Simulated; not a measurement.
# F on SiNi3 (100), part 3 of 3

Aim: for SiNi3, prepare the clean (100) slab, then compare the adsorption sites of F.

DFT PBEsol, scalar-relativistic, plane waves, PAW. The steps go on from the part before.

## (6) F at the bridge (Ni-Ni) site

Contents of input.yaml:

```yaml
crystal:
  lattice:
    - [3.4612457561, 0.0, 0.0]
    - [0.0, 3.4612457561, 0.0]
    - [0.0, 0.0, 29.3837372682]
  atoms:
    - { symbol: Ni, position: [0.0, 0.5, 0.2892756603] }
    - { symbol: Ni, position: [0.5, 0.0, 0.2892756603] }
    - { symbol: Si, position: [0.0, 0.0, 0.3481729633] }
    - { symbol: Ni, position: [0.5, 0.5, 0.3481729633] }
    - { symbol: Ni, position: [0.0, 0.5, 0.4070702663] }
    - { symbol: Ni, position: [0.5, 0.0, 0.4070702663] }
    - { symbol: Si, position: [0.0, 0.0, 0.4661395359] }
    - { symbol: Ni, position: [0.5, 0.5, 0.4659331726] }
    - { symbol: Ni, position: [0.0, 0.5, 0.524869629] }
    - { symbol: Ni, position: [0.5, 0.0, 0.524869629] }
    - { symbol: Si, position: [0.0, 0.0, 0.5847470449] }
    - { symbol: Ni, position: [0.5, 0.5, 0.5831548156] }
    - { symbol: Ni, position: [0.0, 0.5, 0.6394892932] }
    - { symbol: Ni, position: [0.5, 0.0, 0.6394892932] }
    - { symbol: F, position: [0.75, 0.75, 0.6850927503] }
basis:
  ecutwfc: 420
kpoints:
  mp_grid: { grid: [8, 8, 1] }
hamiltonian:
  xc: pbesol
scf:
  occupations: { method: gaussian, width: 0.1 }
output:
  forces: true
  eigenvalues: true
  write_density: true
  write_potential: true
  elf: true
  volumetric_format: npy
relax:
  adjacent_minimum: "off"
  f_tol: 0.03
  max_steps: 70
  constraints: [{ sites: [0, 1, 2, 3, 4, 5] }]
efield:
  axis: 3
  dipole_correction: true
  ramp_width: 0.04
```

The run is started by

```
$ dft run input.yaml --threads 4 --pin off --max-ram 10240MiB --backend cpu --events-out ev --progress --plain --runs-dir out
```

Output:

```text
Warning: RAYON_NUM_THREADS=4 ignored (pool sized by the plan → 4); use --threads N
Engine: dft, aarch64-unknown-linux-gnu
Pseudopotentials: kind: paw
Pseudopotential: Ni, paw, valence charge 18, recommended cutoff 420 eV (normal), Ni.paw
Pseudopotential: Si, paw, valence charge 4, recommended cutoff 420 eV (normal), Si.paw
Pseudopotential: F, paw, valence charge 7, recommended cutoff 420 eV (normal), F.paw
Functional definition: PBEsol
  exchange = pbesol_x
  correlation = pbesol_c
Crystal: 15 atoms, lattice volume = 352.024 Å³
Basis set: ecut = 420 eV, 6855 PW (Γ), exchange–correlation on 48×48×400 points (8 copies of the dense FFT grid, shifted against one another)
Bands: 131, of which v1, the nominal top of the filled ones, is band 109 counted from 1 (108 counted from 0)
Symmetry: 2 space group operations
Space group: Cm (ITA 8), of the structure as read, at distance tolerance 7.1e-5 Å
k-points: 21 of 64 (time reversal used)
Non-local potential: Ni, projectors of the file, l = 0: 3, l = 1: 2, l = 2: 3, l = 3: 1
Non-local potential: Si, projectors of the file, l = 0: 2, l = 1: 2, l = 2: 2
Non-local potential: F, projectors of the file, l = 0: 2, l = 1: 2, l = 2: 1
PAW form: soft (Blöchl's): semilocal exchange-correlation on the pseudo side does not see the compensation charge
PAW frozen core: Ni, regenerated for the run's functional, and the local potential with it (the file was generated under x = pbe(κ = 0.804, μ = 0.2195149727645171), c = pbe(β = 0.06672455060314922))
PAW frozen core: Si, regenerated for the run's functional, and the local potential with it (the file was generated under x = pbe(κ = 0.804, μ = 0.2195149727645171), c = pbe(β = 0.06672455060314922))
PAW frozen core: F, regenerated for the run's functional, and the local potential with it (the file was generated under x = pbe(κ = 0.804, μ = 0.2195149727645171), c = pbe(β = 0.06672455060314922))
PAW one-centre angular grid: Ni, 590 points (default); XC on 64 Gauss nodes
PAW one-centre angular grid: Si, 110 points (default); XC on 64 Gauss nodes
PAW one-centre angular grid: F, 110 points (default); XC on 64 Gauss nodes
Initial density: superposition of atomic densities (neutral atoms: chi_scale 0, normalization atom), corrected by the library's trained network
Initial wavefunctions: pseudopotential atomic-orbital guess
Functional: x = pbesol(κ = 0.804, μ = 0.12345679012345678), c = pbesol(β = 0.046)
SCF iter   1: F=—  HF=-66521.996297 eV  |F-HF|=—  |Δ(HF+E_count)|=         —  Δρ=2.05e-2  dr2=7.23e0  ethr=1.77e-3  p=-0.068 e·Å  D=-3.52e-2 V/Å  ΔV_dip=1.03 eV  dr2_dipole=2.97e0  V_vac-E_F(+/−)=6.09/5.06 eV  ⟨swp⟩=9.0  Hψ=13641  notcnv=0  defer=122
efield: sawtooth ramp at fractional position 0.9672 (placed from the atoms, in the widest stretch of the axis that holds none; the zero of the levels goes with the place), width 0.0400; the density the first Hamiltonian is built on has a dipole p = -0.068 e·Å; the dipole correction subtracts the counter field D = -3.52e-2 V/Å, which shifts the + side's vacuum level by +1.03 eV against the − side's; the planar-averaged density in the ramp window peaks in size at 1.5e-5 e/Å³
preconditioner: auto → LDOS  [metal: Δε(μ)=0.029 eV  Ē_g=7.497 eV  σ=0.100 eV  W_gap=0.16  n_scr=90 (ndim 8)  ℏωp=22.5 eV  f_vac=0.534  D(μ)=12.30/eV (n_scr^D=90)  β→1.0]
SCF iter   2: F=—  HF=-66522.170125 eV  |F-HF|=—  |Δ(HF+E_count)|=   1.74e-1  Δρ=3.18e-2  dr2=2.77e0  ethr=1.77e-3  p=-0.074 e·Å  D=-3.80e-2 V/Å  ΔV_dip=1.12 eV  dr2_dipole=3.98e-1  V_vac-E_F(+/−)=6.40/5.28 eV  ⟨swp⟩=2.4  Hψ=4627  notcnv=0  defer=281
SCF iter   3: F=—  HF=-66521.879873 eV  |F-HF|=—  |Δ(HF+E_count)|=   2.90e-1  Δρ=1.11e-2  dr2=4.15e-1  ethr=1.28e-3  p=-0.070 e·Å  D=-3.61e-2 V/Å  ΔV_dip=1.06 eV  dr2_dipole=9.27e-2  V_vac-E_F(+/−)=6.25/5.19 eV  ⟨swp⟩=2.1  Hψ=3703  notcnv=0  defer=281
SCF iter   4: F=—  HF=-66521.838051 eV  |F-HF|=—  |Δ(HF+E_count)|=   4.18e-2  Δρ=3.20e-3  dr2=2.38e-2  ethr=1.91e-4  p=-0.067 e·Å  D=-3.42e-2 V/Å  ΔV_dip=1.01 eV  dr2_dipole=2.33e-4  V_vac-E_F(+/−)=6.12/5.12 eV  ⟨swp⟩=2.0  Hψ=4240  notcnv=0  defer=281
SCF iter   5: F=—  HF=-66521.838929 eV  |F-HF|=—  |Δ(HF+E_count)|=   8.78e-4  Δρ=1.24e-3  dr2=4.18e-3  ethr=1.10e-5  p=-0.064 e·Å  D=-3.27e-2 V/Å  ΔV_dip=0.96 eV  dr2_dipole=2.65e-6  V_vac-E_F(+/−)=6.07/5.11 eV  ⟨swp⟩=2.0  Hψ=4988  notcnv=0  defer=281
SCF iter   6: F=—  HF=-66521.839064 eV  |F-HF|=—  |Δ(HF+E_count)|=   1.35e-4  Δρ=8.15e-4  dr2=2.72e-3  ethr=1.93e-6  p=-0.062 e·Å  D=-3.19e-2 V/Å  ΔV_dip=0.94 eV  dr2_dipole=3.29e-4  V_vac-E_F(+/−)=6.04/5.11 eV  ⟨swp⟩=2.0  Hψ=3737  notcnv=0  defer=281
SCF iter   7: F=—  HF=-66521.838898 eV  |F-HF|=—  |Δ(HF+E_count)|=   1.66e-4  Δρ=2.95e-4  dr2=2.85e-4  ethr=1.25e-6  p=-0.061 e·Å  D=-3.13e-2 V/Å  ΔV_dip=0.92 eV  dr2_dipole=1.36e-6  V_vac-E_F(+/−)=6.03/5.11 eV  ⟨swp⟩=1.5  Hψ=2549  notcnv=0  defer=281
SCF iter   8: F=—  HF=-66521.839066 eV  |F-HF|=—  |Δ(HF+E_count)|=   1.68e-4  Δρ=1.82e-4  dr2=9.93e-5  ethr=1.31e-7  p=-0.061 e·Å  D=-3.12e-2 V/Å  ΔV_dip=0.92 eV  dr2_dipole=2.00e-6  V_vac-E_F(+/−)=6.03/5.11 eV  ⟨swp⟩=2.0  Hψ=3836  notcnv=0  defer=281
SCF iter   9: F=—  HF=-66521.839115 eV  |F-HF|=—  |Δ(HF+E_count)|=   4.95e-5  Δρ=1.15e-4  dr2=5.66e-5  ethr=4.57e-8  p=-0.061 e·Å  D=-3.13e-2 V/Å  ΔV_dip=0.92 eV  dr2_dipole=1.66e-6  V_vac-E_F(+/−)=6.03/5.11 eV  ⟨swp⟩=1.9  Hψ=3366  notcnv=0  defer=281
SCF iter  10: F=—  HF=-66521.839120 eV  |F-HF|=—  |Δ(HF+E_count)|=   4.90e-6  Δρ=8.05e-5  dr2=2.32e-5  ethr=2.61e-8  p=-0.061 e·Å  D=-3.13e-2 V/Å  ΔV_dip=0.92 eV  dr2_dipole=3.69e-8  V_vac-E_F(+/−)=6.03/5.11 eV  ⟨swp⟩=1.9  Hψ=3179  notcnv=0  defer=281
SCF iter  11: F=-66521.839128 eV  HF=-66521.839122 eV  |F-HF|=6.51e-6  |Δ(HF+E_count)|=   1.17e-6  Δρ=3.34e-5  dr2=4.51e-6  ethr=1.04e-8  p=-0.061 e·Å  D=-3.13e-2 V/Å  ΔV_dip=0.92 eV  dr2_dipole=3.40e-7  V_vac-E_F(+/−)=6.03/5.11 eV  ⟨swp⟩=23.7  Hψ=33554  notcnv=0
SCF 1 converged in 11 iterations: F = -66521.839128 eV  dr2 = 4.51e-6
relax step   1: F+E_penalty+E_count = -66521.83912803 eV  Δ(F+E_penalty+E_count) = +0.000e0 eV  max|allowed force component| = 1.644e0 eV/Å  Δτ_max = 0.0000 Å  (11 SCF iters, dr2 threshold 2.25e-5 eV, accepted)
[... 12 lines left out ...]
relax step   2: F+E_penalty+E_count = -66521.93162282 eV  Δ(F+E_penalty+E_count) = -9.249e-2 eV  max|allowed force component| = 9.073e-1 eV/Å  Δτ_max = 0.1448 Å  (6 SCF iters, dr2 threshold 1.00e-4 eV, accepted)
[... 10 lines left out ...]
relax step   3: F+E_penalty+E_count = -66521.99725026 eV  Δ(F+E_penalty+E_count) = -6.563e-2 eV  max|allowed force component| = 1.115e-1 eV/Å  Δτ_max = 0.1953 Å  (7 SCF iters, dr2 threshold 5.15e-5 eV, accepted)
[... 18 lines left out ...]
relax step   4: F+E_penalty+E_count = -66521.99868399 eV  Δ(F+E_penalty+E_count) = -1.434e-3 eV  max|allowed force component| = 2.595e-1 eV/Å  Δτ_max = 0.1549 Å  (13 SCF iters, accepted)
[... 12 lines left out ...]
relax step   5: F+E_penalty+E_count = -66522.00470532 eV  Δ(F+E_penalty+E_count) = -6.021e-3 eV  max|allowed force component| = 1.981e-2 eV/Å  Δτ_max = 0.0388 Å  (8 SCF iters, dr2 threshold 4.21e-6 eV, accepted)
[... 12 lines left out ...]
relax step   6: F+E_penalty+E_count = -66522.00470597 eV  Δ(F+E_penalty+E_count) = -6.434e-7 eV  max|allowed force component| = 1.953e-2 eV/Å  Δτ_max = 0.0000 Å  (6 SCF iters, accepted)
WARN: The output density's exchange-correlation potential varies sharply where the density is thin. Do not read a vacuum level from v_tot or v_xc, or from such a field of the output density. On a cell that repeats whose density bears no net charge and no dipole along the vacuum's axis use v_es (v_loc + v_h of the components); under efield.dipole_correction with no amplitude use v_es + v_field, which holds any external_charges[].barrier, or the levels of the report's work_function block, which leave it out; under a non-zero efield.amplitude the vacuum is tilted and has no level; on a cell that repeats and bears such a dipole with no correction it is tilted too, and efield.dipole_correction with no amplitude gives each side of its ramp a level where efield: is served; in a cell that repeats whose density bears a net charge (total_charge, or a fill off its count) it is curved and has none; of a slab under crystal.periodic whose density bears no net charge use v_es, which has a level on each side, short of where the two are joined; of another it falls or rises all the way out and has none; of a slab beside external_charges read slab_vacuum_level instead, which it has where they leave it neutral. The grid or the basis barely resolves most such structure, and the values can differ between equally converged runs; as a rule a tighter scf.convergence.dr2_threshold does not remove it. Where the density itself ripples (under the LDA too) a higher basis.ecutwfc lessens it. The files hold the spikes' plane waves up to the density's cutoff. Files: v_tot_of_output_density and the like, and their columns of v_z.tsv (output.write_potential); v_xc_of_output_density and the like, and their columns of v_comp_z.tsv (output.write_potential_components). Measured: with its Gaussian average of σ = 0.25 Å subtracted twice, the exchange-correlation potential is over 0.1 eV at 14 of the grid points where the equally averaged density (valence and model cores) is under 1e-3 e/Å³, and 0.196 eV at the most among them, at an averaged density of 7.2e-7 e/Å³. The input density's (outcome.potential() and, of a run that writes arrays, v_tot and v_xc) is over 0.1 eV, so measured, at 35 points of its own thin density, 0.151 eV at the most. See output.write_potential in the manual, Limitations
SCF converged after 6 iterations
Free energy (F): -66522.004706 eV
Harris-Foulkes:  -66522.004706 eV  (|F-HF|=4.46e-8)
Internal energy: -66521.933207 eV  (E = F + TS)
E sigma→0 (E₀):  -66521.968956 eV
Entropy (-TS):   -0.071499 eV (-4.767 meV/atom)
Fermi energy:    4.481970 eV
Dipole field:    D = -0.041435 V/Å  (p = -0.080607 e·Å, saw-weighted, corrected)
Work function:   Φ+ = 6.3335 eV   Φ− = 5.1160 eV
Levels:          The Fermi level and band energies are counted from a zero that moves with the ramp; work functions are not
--- Per-component energies (eV) ---
  E_band       = -5879.174270
  E_kinetic    = 3469.475947
  E_local      = -597125.032900  (includes V_loc(G=0)·N_el)
  E_nonlocal   = 7167.470389
  E_hartree    = 293965.769528
  E_xc         = -1180.747072
  E_vxc        = -1456.284708  (∫ρ·V_xc dr)
  E_paw        = -19251.161813  (= ΣΔE_a)
  E_vpaw       = -5862.536659  (= ΣTr[D̂ρ^β])
  E_aug_tail   = 0.007354  (compensation charges beyond the density's cutoff)
  E_efield     = 0.001670  (sawtooth field / dipole correction)
  E_vefield    = -3.820452  (∫n·V_field dr)
  E_ewald      = 246429.976389
  E_core_change = 2.307302  (= ΣΔE_core)
  E_smearing   = -0.071499  (= −TS)
  E_closure    = 0.000000  (closes the sum)
  Σ components = -66522.004706   (vs F -66522.004706, Δ=0.00e0)
--- Forces (eV/Å), atoms counted from 1 ---
  atom   1  Ni    -0.00172441     0.00213398     0.55446368
  atom   2  Ni     0.00213398    -0.00172441     0.55446368
  atom   3  Si     0.00127216     0.00127216    -0.69856832
  atom   4  Ni    -0.00237595    -0.00237595    -0.38512709
  atom   5  Ni     0.00179853     0.00149863    -0.01351549
  atom   6  Ni     0.00149863     0.00179853    -0.01351549
  atom   7  Si    -0.00071895    -0.00071895     0.01427130
  atom   8  Ni    -0.00136350    -0.00136350    -0.01953245
  atom   9  Ni    -0.00185582     0.00131420    -0.00482186
  atom  10  Ni     0.00131420    -0.00185582    -0.00482186
  atom  11  Si     0.00271534     0.00271534     0.01306910
  atom  12  Ni     0.00232742     0.00232742     0.00065307
  atom  13  Ni    -0.00301860    -0.00178914     0.00663810
  atom  14  Ni    -0.00178914    -0.00301860     0.00663810
  atom  15  F     -0.00020920    -0.00020920    -0.01028601
  max |Σ_I F_I| component: 8.47e-6 eV/Å
--- Band table (eV; the first three rows and the last of 21) ---
  k-point 0: bands = ["-98.5913", "-98.4850", "-98.4548", "-98.4526", "-98.4292", "-98.4171", "-98.3931", "-98.2791", "-98.2504", "-97.8704", "-97.8417", "-59.2431", "-59.1705", "-59.1339", "-59.0927", "-59.0919", "-59.0738", "-59.0700", "-59.0668", "-59.0663", "-59.0447", "-59.0325", "-59.0304", "-59.0222", "-58.9939", "-58.9727", "-58.9725", "-58.9375", "-58.9059", "-58.8924", "-58.8878", "-58.8644", "-58.8546", "-58.8545", "-58.8242", "-58.7869", "-58.7071", "-58.6930", "-58.5590", "-58.5588", "-58.3730", "-58.3728", "-58.3199", "-58.2960", "-19.0938", "-7.6172", "-7.0113", "-6.1438", "-3.1598", "-2.1394", "-1.3796", "-1.1467", "-0.8204", "-0.5383", "-0.2456", "0.0741", "0.2403", "0.2656", "0.5327", "0.5385", "0.6411", "0.6486", "0.6842", "0.7550", "0.9516", "0.9643", "1.1142", "1.1511", "1.2159", "1.4311", "1.4564", "1.4570", "1.5726", "1.6600", "2.1676", "2.1712", "2.4305", "2.4990", "2.5284", "2.5597", "2.6630", "2.7856", "2.8243", "2.9485", "2.9661", "3.0659", "3.2194", "3.2317", "3.3514", "3.4386", "3.5843", "3.6265", "3.6941", "3.7839", "3.8079", "3.8602", "3.9125", "3.9505", "3.9807", "4.0019", "4.1737", "4.2749", "4.4029", "4.4247", "4.4720", "4.5061", "4.5105", "4.5383", "4.6591", "4.7813", "4.8220", "4.9965", "5.8566", "5.9901", "6.6862", "7.3589", "7.6303", "9.3813", "9.9634", "10.0107", "10.1194", "10.1450", "10.3222", "10.5308", "10.6194", "10.7906", "10.8118", "10.9799", "11.6263", "11.6454", "11.8010"]
[... 3 lines left out ...]
--- Relaxed structure (6 steps of the walk, 6 accepted, 0 SCFs on fresh bases) ---
  F+E_penalty+E_count = -66522.00470597 eV   max|allowed force component| = 1.953e-2 eV/Å
  atoms:
    - { symbol: Ni, position: [0.0, 0.5, 0.2892756603] }
    - { symbol: Ni, position: [0.5, 0.0, 0.2892756603] }
    - { symbol: Si, position: [0.0, 0.0, 0.3481729633] }
    - { symbol: Ni, position: [0.5, 0.5, 0.3481729633] }
    - { symbol: Ni, position: [0.0, 0.5, 0.4070702663] }
    - { symbol: Ni, position: [0.5, 0.0, 0.4070702663] }
    - { symbol: Si, position: [4.643845771731161e-5, 4.643845771731161e-5, 0.46537734630469924] }
    - { symbol: Ni, position: [0.49957612379811, 0.49957612379811, 0.4663266931564294] }
    - { symbol: Ni, position: [-0.0005352035474645462, 0.5014150096849211, 0.524985960461065] }
    - { symbol: Ni, position: [0.5014150096849211, -0.0005352035474645462, 0.524985960461065] }
    - { symbol: Si, position: [0.003038611581117783, 0.003038611581117783, 0.5840989002691942] }
    - { symbol: Ni, position: [0.4929503395400264, 0.4929503395400264, 0.5832381167062338] }
    - { symbol: Ni, position: [0.0063162255106987055, 0.5098025192258829, 0.6402036091061264] }
    - { symbol: Ni, position: [0.5098025192258829, 0.0063162255106987055, 0.6402036091061264] }
    - { symbol: F, position: [0.659253593830134, 0.659253593830134, 0.6875917561295968] }
```

Wall time 5.3 min (4 threads of Arm Neoverse V2, shared host); peak memory 1.6 GiB.

The steps of the relaxation:

```
step  E - E(step 1) (eV/cell)  largest force component (eV/Å)
   1                   0.0000                          1.6437
   2                  -0.0925                          0.9073
   3                  -0.1581                          0.1115
   4                  -0.1596                          0.2595
   5                  -0.1656                          0.0198
   6                  -0.1656                          0.0195
```

Step 1 is the start.

From the log: work function 6.33 eV (top face), 5.12 eV (bottom face); dipole along +c -0.081 e·Å per cell.

The maps below are laid out on this run's own conventional cell (a, b, c = 4.895, 4.895, 29.384 Å).

Density in a lattice plane of the grid's cell (edges 4.89 and 29.38 Å, at 0.000 of the third edge), which holds Si and Ni and F.

Ten even steps from ' ' (0.00 e/Å³) to '@' (54.15 e/Å³):
```
            
            
            
            
            
        ..  
            
      ..    
            
            
      ::    
            
      @@    
            
            
            
            
            
            
            
```
Columns run along the first of these edges and rows up along the second, over one cell in 6 and 20 even steps from the bottom left corner. Atoms in the plane (fractional): Si at (0.00, 0.35), Ni at (0.50, 0.35), Si at (0.00, 0.47), Ni at (0.50, 0.47), Si at (0.00, 0.58), Ni at (0.49, 0.58), F at (0.66, 0.69).

ELF in the same plane.

Ten even steps from '0' (0.00) to '9' (0.78):
```
000000
000000
000000
000000
000000
000998
232122
282427
663236
663235
382528
333333
672827
433333
123332
000000
000000
000000
000000
000000
```
Columns run along the first of these edges and rows up along the second, over one cell in 6 and 20 even steps from the bottom left corner. Atoms in the plane (fractional): Si at (0.00, 0.35), Ni at (0.50, 0.35), Si at (0.00, 0.47), Ni at (0.50, 0.47), Si at (0.00, 0.58), Ni at (0.49, 0.58), F at (0.66, 0.69).

Both are smooth fields of the valence electrons: close to the nuclei they are not physical.

The highest ELF values outside the cores: 0.84 beside F, off the lines to its neighbours, 0.6 Å from F; 0.66 beside Si, off the lines to its neighbours, 0.9 Å from Si; 0.63 on the Si–Ni line, 0.9 Å from Si.

## (7) Adsorption of F: the sites compared

The adsorption energy counts from the clean slab and the free F (-796.276 eV, from a separate run in a box, with its spin free); negative means bound. Places are fractions of a and b; there is one adsorbate per 12.0 Å². Heights count from the highest slab atom, and bonded means within 1.25 times the sum of covalent radii.

| start | ends at | E_ads (eV) | height (Å) | shortest contact (Å) | Δφ, top (eV) | Δ dipole (e·Å) |
| --- | --- | --- | --- | --- | --- | --- |
| top (Ni) at (0.00, 0.50) | (0.00, 0.50), 1 bonded | -3.98 | 1.72 | F–Ni 1.74 | +2.79 | -0.184 |
| bridge (Ni-Ni) at (0.75, 0.75) | (0.66, 0.66), 2 bonded | -4.52 | 1.39 | F–Ni 1.91 | +1.30 | -0.085 |

## (8) Results

What follows sums up all 3 parts.

| quantity | value |
| --- | --- |
| clean slab: work function | 5.03 eV (top face), 5.10 eV (bottom face) |
| F: lowest end | E_ads -4.52 eV, from the bridge (Ni-Ni) start, 2 bonded, 1.39 Å high |

In words: The strongest binding of F is 4.52 eV, a strong chemical bond when counted from the free atom, not from the element's molecule or solid; the ends span 0.54 eV. It raises the work function by 1.30 eV, as a dipole layer with its negative end outwards does. The slab runs have no spin polarisation, while the free adsorbate has its spin; a moment that survived on the surface would lower E_ads. A start on a symmetric site keeps its symmetry, so an end may be a saddle point and not a minimum. The final runs have no spin polarisation, so a magnetic state may lie lower.
